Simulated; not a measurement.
# P₄S₃: single points with varied inputs

Aim: run P₄S₃ under a spread of inputs, and see what each costs and gives.

Computed with an electronic-structure code, Gaussian basis. Level: the settings change from run to run.

### Step 1. The molecule

The geometry comes from an earlier relaxation with PBE0-D4 in a triple-zeta def2 set; it is a stationary point, not always the lowest conformer.

SMILES `s1p2sp3p1p3s2`, 7 atoms, charge 0, spin multiplicity 1.

Atoms are counted from 1 here; the program's logs count them from 0.

Bond lengths: S1–P2 2.099 Å, S1–P5 2.090 Å, P2–S3 2.099 Å, P2–S7 2.099 Å, S3–P4 2.090 Å, P4–P5 2.230 Å, P4–P6 2.230 Å, P5–P6 2.230 Å, P6–S7 2.090 Å. Angles: P2–S1–P5 102.5°, S1–P2–S3 99.6°, S1–P2–S7 99.6°, S3–P2–S7 99.6°, P2–S3–P4 102.5°, S3–P4–P5 103.5°, S3–P4–P6 103.5°, P5–P4–P6 60.0°, S1–P5–P4 103.5°, S1–P5–P6 103.5°, P4–P5–P6 60.0°, P4–P6–P5 60.0°, P4–P6–S7 103.5°, P5–P6–S7 103.5°, P2–S7–P6 102.5°.

### Step 2. B97M-V/cc-pVTZ

Options: atoms shaken by 0.15 Å, the search for lower states set to full.

File in.yaml:

```yaml
crystal:
  periodic: [false, false, false]
  atoms:
    - {symbol: S, position_ang: [-1.749611, -0.184508, 0.081321]}
    - {symbol: P, position_ang: [-0.391399, -1.271435, 0.756485]}
    - {symbol: S, position_ang: [0.709651, -1.749795, -1.077384]}
    - {symbol: P, position_ang: [0.902848, 0.323692, -1.569764]}
    - {symbol: P, position_ang: [-0.831223, 1.334739, -1.019188]}
    - {symbol: P, position_ang: [0.818986, 1.597196, 0.613973]}
    - {symbol: S, position_ang: [0.447720, -0.112804, 1.560528]}
basis:
  gaussian: {orbitals: cc-pVTZ}
hamiltonian: {xc: {name: B97M-V}}
scf: {lower_state_search: full}
```

Launch:

```bash
$ dft run in.yaml --threads 2 --pin off --events-out ev --progress --plain --max-ram 22528MiB --backend cpu
```

Output:

```text
Functional definition: B97M-V
  name "B97M-V"
  cite "Mardirossian & Head-Gordon, J. Chem. Phys. 142, 074111 (2015) doi:10.1063/1.4907719"
  cite "Becke, J. Chem. Phys. 107, 8554 (1997) doi:10.1063/1.475007"
  cite "Vydrov & Van Voorhis, J. Chem. Phys. 133, 244103 (2010) doi:10.1063/1.3521275"
  # Of w^i u^j: cxij and so on, Table III.
  parameter cx00 = 1.000
  parameter cx01 = 1.308
  parameter cx02 = 1.901
  parameter cx10 = 0.416
  parameter cx11 = 3.070
  parameter css00 = 1.000
  parameter css02 = -1.855
  parameter css10 = -5.668
  parameter css32 = -20.497
  parameter css42 = -20.364
  parameter cos00 = 1.000
  parameter cos01 = 1.573
  parameter cos03 = -6.298
  parameter cos10 = 2.535
  parameter cos32 = -6.427
  parameter b = 6.0
  parameter c = 0.01
  gx(w, u) = cx00 + cx01*u + cx02*u^2 + (cx10 + cx11*u)*w
  gss(w, u) = css00 + css02*u^2 + css10*w + (css32*w^3 + css42*w^4)*u^2
  gos(w, u) = cos00 + cos01*u + cos03*u^3 + cos10*w + cos32*w^3*u^2
  exchange = spin_sum(e_x_unif_s*gx(b97_w, b97_u_x))
  correlation = spin_sum(e_c_pw_mod_same_spin*gss(b97_w, b97_u_same))
      + integral(e_c_pw_mod_opposite_spin*gos(b97_w_opposite, b97_u_opposite)) + vv10(b, c)
1864 factors; their error is unknown
mean field evaluation 1: about -69642.9445 eV, gradient 3.0e1 eV
mean field evaluation 2: about -69635.9104 eV, gradient 5.8e1 eV
mean field evaluation 4: about -69645.3946 eV, gradient 6.0e0 eV
mean field evaluation 8: about -69645.5009 eV, gradient 1.1e-1 eV
mean field evaluation 16: about -69645.4203 eV, gradient 6.7e-4 eV
mean field -69645.42028450 eV, -2559.4219880940 hartree, gradient 5.8e-5 eV, S^2 0.000000; 0 other end points of the search recorded, 0 dependent functions left out
reference -69645.42033486 eV, -2559.4219899447 hartree; 54, 54 occupied and 184, 184 virtual orbitals, 1864 factors
Total energy: -69645.42033486 eV, -2559.4219899447 hartree
```

It took 27 s on 2 threads of AMD EPYC 7R13, shared host; peak memory 0.62 GiB.

### Step 3. BCCD(T)/def2-mTZVPP

File in.yaml:

```yaml
crystal:
  periodic: [false, false, false]
  atoms:
    - {symbol: S, position_ang: [-1.966635, -0.241222, 0.135829]}
    - {symbol: P, position_ang: [-0.392887, -1.442906, 0.831604]}
    - {symbol: S, position_ang: [0.737349, -1.592054, -0.930560]}
    - {symbol: P, position_ang: [0.924813, 0.404119, -1.518985]}
    - {symbol: P, position_ang: [-0.956859, 1.344133, -0.776911]}
    - {symbol: P, position_ang: [0.921558, 1.518538, 0.413113]}
    - {symbol: S, position_ang: [0.732663, 0.009401, 1.845921]}
basis:
  gaussian: {orbitals: def2-mTZVPP}
hamiltonian: {xc: {name: HF}}
correlation: {method: bccd_t}
```

Launch:

```bash
$ dft run in.yaml --threads 2 --pin off --events-out ev --progress --plain --max-ram 22528MiB --backend cuda --devices 0, --max-vram 18GiB
```

Output:

```text
Functional definition: HF
  name "HF"
  cite "Fock, Z. Phys. 61, 126 (1930) doi:10.1007/BF01340294"
  parent pbe
  exchange = exact_x
  correlation = 0
1735 factors; integrals over basis functions are off by at most 5.0e-4 eV
mean field evaluation 1: about -69541.7553 eV, gradient 1.9e1 eV
mean field evaluation 2: about -69541.7609 eV, gradient 1.9e1 eV
mean field evaluation 4: about -69543.7236 eV, gradient 4.0e0 eV
mean field evaluation 8: about -69543.8590 eV, gradient 1.4e-1 eV
mean field evaluation 16: about -69543.8414 eV, gradient 9.7e-1 eV
mean field -69543.85918992 eV, -2555.6896867087 hartree, gradient 1.7e-6 eV, S^2 0.000000; 0 other end points of the search recorded, 0 dependent functions left out
35 core orbitals not correlated: weight in the atoms' cores, before any rotation towards them, 1.000 or more for the frozen orbitals, at most 0.000 for the correlated occupied ones
reference -69543.85918992 eV, -2555.6896867087 hartree; 19, 19 occupied and 135, 135 virtual orbitals, 1735 factors
second order -25.66889422 eV of doubles, -0.00000000 eV of singles
cycle   1  -25.65444676 eV  change    1.4e-2 eV  update   1.9e-1
cycle   2  -26.57734797 eV  change   -9.2e-1 eV  update   5.9e-2
cycle   3  -26.75132684 eV  change   -1.7e-1 eV  update   3.7e-2
cycle   4  -26.70934991 eV  change    4.2e-2 eV  update   1.4e-2
cycle   5  -26.68066512 eV  change    2.9e-2 eV  update   7.5e-3
cycle   6  -26.67651910 eV  change    4.1e-3 eV  update   2.7e-3
cycle   7  -26.67464702 eV  change    1.9e-3 eV  update   1.0e-3
cycle   8  -26.67407404 eV  change    5.7e-4 eV  update   3.7e-4
cycle   9  -26.67435334 eV  change   -2.8e-4 eV  update   1.4e-4
cycle  10  -26.67440384 eV  change   -5.0e-5 eV  update   5.7e-5
cycle  11  -26.67435201 eV  change    5.2e-5 eV  update   2.3e-5
cycle  12  -26.67438709 eV  change   -3.5e-5 eV  update   8.2e-6
perturbative correction -1.80779830 eV, -0.0664353621 hartree
Total energy: -69572.34137531 eV, -2556.7363877159 hartree
```

Wall time 4.4 s (1 × H100 (card shared with other runs) with 2 threads of AMD EPYC 7R13, shared host); peak host memory 0.82 GiB.

### Step 4. r2SCAN50/6-31++G**

Set apart from the defaults: charge -1, multiplicity 2, D3(BJ) with three-body dispersion.

in.yaml: that of step 3 with these lines changed.

```diff
@@ -11,4 +11,6 @@
 basis:
-  gaussian: {orbitals: def2-mTZVPP}
-hamiltonian: {xc: {name: HF}}
-correlation: {method: bccd_t}
+  gaussian: {orbitals: "6-31++G**"}
+total_charge: -1
+magnetization: {spin_polarized: true, initial_magnetization: 1}
+hamiltonian: {xc: {name: r2SCAN50}, dispersion: d3bjatm}
+output: {forces: true}
```

Launch:

```bash
$ dft run in.yaml --threads 2 --pin off --events-out ev --progress --plain --max-ram 22528MiB --backend cpu
```

Output:

```text
Functional definition: r2SCAN50
  name "r2SCAN50"
  cite "Bursch, Neugebauer, Ehlert & Grimme, J. Chem. Phys. 156, 134105 (2022) doi:10.1063/5.0086040"
  cite "Furness, Kaplan, Ning, Perdew & Sun, J. Phys. Chem. Lett. 11, 8208 (2020) doi:10.1021/acs.jpclett.0c02405"
  cite "Furness, Kaplan, Ning, Perdew & Sun, J. Phys. Chem. Lett. 11, 9248 (2020) doi:10.1021/acs.jpclett.0c03077"
  parent r2scan
  parameter a = 0.5
  parameter k0 = 0.174
  parameter k1 = 0.065
  parameter a1 = 4.9479
  exchange = (1 - a)*r2scan_x(k0 = k0, k1 = k1, a1 = a1) + a*exact_x
  correlation = r2scan_c
1352 factors; integrals over basis functions are off by at most 8.6e-4 eV
mean field evaluation 1: about -69653.0174 eV, gradient 1.5e1 eV
mean field evaluation 2: about -69653.0783 eV, gradient 1.5e1 eV
mean field evaluation 4: about -69654.4279 eV, gradient 1.5e0 eV
mean field evaluation 8: about -69655.2865 eV, gradient 1.6e-1 eV
mean field evaluation 16: about -69655.2869 eV, gradient 2.1e-3 eV
mean field evaluation 32: about -69655.1692 eV, gradient 1.7e0 eV
mean field -69655.28692843 eV, -2559.7845805705 hartree, gradient 7.4e-5 eV, S^2 0.758485; 6 other end points of the search recorded, 0 dependent functions left out
the calculation of the forces begins
reference -69655.28695152 eV, -2559.7845814193 hartree; 55, 54 occupied and 106, 107 virtual orbitals, 1352 factors
Total energy: -69655.54417309 eV, -2559.7940341376 hartree
Atom 0 at    -1.966635    -0.241222     0.135829 Å, force    -1.422392    -1.165083     0.669608 eV/Å
Atom 1 at    -0.392887    -1.442906     0.831604 Å, force    -0.009833    -0.038137     0.021967 eV/Å
Atom 2 at     0.737349    -1.592054    -0.930560 Å, force     0.149208    -1.950305     0.049598 eV/Å
Atom 3 at     0.924813     0.404119    -1.518985 Å, force    -0.472229     2.318771     0.406234 eV/Å
Atom 4 at    -0.956859     1.344133    -0.776911 Å, force     2.076601     1.045240    -0.599345 eV/Å
Atom 5 at     0.921558     1.518538     0.413113 Å, force    -0.467867     0.808711    -2.211746 eV/Å
Atom 6 at     0.732663     0.009401     1.845921 Å, force     0.146511    -1.019197     1.663684 eV/Å
Dipole moment:    -0.029301    -0.107570     0.061993 e Å
```

It took 37 s on 2 threads of AMD EPYC 7R13, shared host; peak memory 0.94 GiB.

Largest force 2.401 eV/Å, ⟨S²⟩ 0.758.

### Step 5. wPBEh/cc-pVTZ

Options: atoms shaken by 0.15 Å.

File in.yaml:

```yaml
crystal:
  periodic: [false, false, false]
  atoms:
    - {symbol: S, position_ang: [-1.748381, -0.045405, 0.181407]}
    - {symbol: P, position_ang: [-0.505946, -1.167986, 1.113487]}
    - {symbol: S, position_ang: [0.636287, -1.587904, -1.015068]}
    - {symbol: P, position_ang: [1.188072, 0.307433, -1.528601]}
    - {symbol: P, position_ang: [-1.055603, 1.308990, -0.598029]}
    - {symbol: P, position_ang: [1.075889, 1.463275, 0.390585]}
    - {symbol: S, position_ang: [0.717706, -0.075919, 1.732812]}
basis:
  gaussian: {orbitals: cc-pVTZ}
hamiltonian: {xc: {name: wPBEh}}
```

Launched as before.

Output:

```text
Functional definition: wPBEh
  name "wPBEh"
  cite "Heyd, Scuseria & Ernzerhof, J. Chem. Phys. 118, 8207 (2003) doi:10.1063/1.1564060"
  cite "Krukau, Vydrov, Izmaylov & Scuseria, J. Chem. Phys. 125, 224106 (2006) doi:10.1063/1.2404663"
  cite "Heyd & Scuseria, J. Chem. Phys. 120, 7274 (2004) doi:10.1063/1.1668634"
  cite "Ernzerhof & Perdew, J. Chem. Phys. 109, 3313 (1998) doi:10.1063/1.476928"
  cite "Perdew, Burke & Ernzerhof, Phys. Rev. Lett. 77, 3865 (1996) doi:10.1103/PhysRevLett.77.3865"
  parent pbe
  parameter a = 0.25
  parameter omega = 0.11/bohr
  exchange = wpbe_x - a*pbe_x_sr(omega) + a*exact_x_sr(omega)
  correlation = pbe_c
1988 factors; their error is unknown
91 factors; integrals over basis functions are off by at most 2.8e-7 eV
mean field evaluation 1: about -69639.2077 eV, gradient 2.4e1 eV
mean field evaluation 2: about -69636.7928 eV, gradient 3.8e1 eV
mean field evaluation 4: about -69640.7934 eV, gradient 4.6e0 eV
mean field evaluation 8: about -69640.8473 eV, gradient 1.7e-1 eV
mean field evaluation 16: about -69641.1958 eV, gradient 3.6e-4 eV
mean field -69641.19577528 eV, -2559.2667402436 hartree, gradient 7.2e-5 eV, S^2 0.000000; 0 other end points of the search recorded, 0 dependent functions left out
reference -69641.19581032 eV, -2559.2667415314 hartree; 54, 54 occupied and 184, 184 virtual orbitals, 1988 factors
Total energy: -69641.19581032 eV, -2559.2667415314 hartree
```

Run time: 12 s. Hardware: 2 threads of AMD EPYC 7R13, shared host; peak memory 1 GiB.

### Step 6. r2SCAN0/aug-cc-pVDZ

Set apart from the defaults: high accuracy.

File in.yaml:

```yaml
crystal:
  periodic: [false, false, false]
  atoms:
    - {symbol: S, position_ang: [-1.966635, -0.241222, 0.135829]}
    - {symbol: P, position_ang: [-0.392887, -1.442906, 0.831604]}
    - {symbol: S, position_ang: [0.737349, -1.592054, -0.930560]}
    - {symbol: P, position_ang: [0.924813, 0.404119, -1.518985]}
    - {symbol: P, position_ang: [-0.956859, 1.344133, -0.776911]}
    - {symbol: P, position_ang: [0.921558, 1.518538, 0.413113]}
    - {symbol: S, position_ang: [0.732663, 0.009401, 1.845921]}
basis:
  gaussian: {orbitals: aug-cc-pVDZ}
hamiltonian: {xc: {name: r2SCAN0}}
accuracy: high
```

Same command.

Output:

```text
Functional definition: r2SCAN0
  name "r2SCAN0"
  cite "Bursch, Neugebauer, Ehlert & Grimme, J. Chem. Phys. 156, 134105 (2022) doi:10.1063/5.0086040"
  cite "Furness, Kaplan, Ning, Perdew & Sun, J. Phys. Chem. Lett. 11, 8208 (2020) doi:10.1021/acs.jpclett.0c02405"
  cite "Furness, Kaplan, Ning, Perdew & Sun, J. Phys. Chem. Lett. 11, 9248 (2020) doi:10.1021/acs.jpclett.0c03077"
  parent r2scan
  parameter a = 0.25
  parameter k0 = 0.174
  parameter k1 = 0.065
  parameter a1 = 4.9479
  exchange = (1 - a)*r2scan_x(k0 = k0, k1 = k1, a1 = a1) + a*exact_x
  correlation = r2scan_c
3754 factors; integrals over basis functions are off by at most 3.3e-9 eV
mean field evaluation 1: about -69658.6662 eV, gradient 1.5e1 eV
mean field evaluation 2: about -69658.4864 eV, gradient 1.8e1 eV
mean field evaluation 4: about -69659.3963 eV, gradient 2.1e0 eV
mean field evaluation 8: about -69659.8249 eV, gradient 5.7e-1 eV
mean field evaluation 16: about -69659.8259 eV, gradient 5.7e-5 eV
mean field -69659.82591015 eV, -2559.9513850720 hartree, gradient 3.8e-8 eV, S^2 0.000000; 0 other end points of the search recorded, 0 dependent functions left out
reference -69659.82591118 eV, -2559.9513851101 hartree; 54, 54 occupied and 135, 135 virtual orbitals, 3754 factors
Total energy: -69659.82591118 eV, -2559.9513851101 hartree
```

It took 45 s on 2 threads of AMD EPYC 7R13, shared host; peak memory 1.6 GiB.

(Continued in part 2 of 2.)
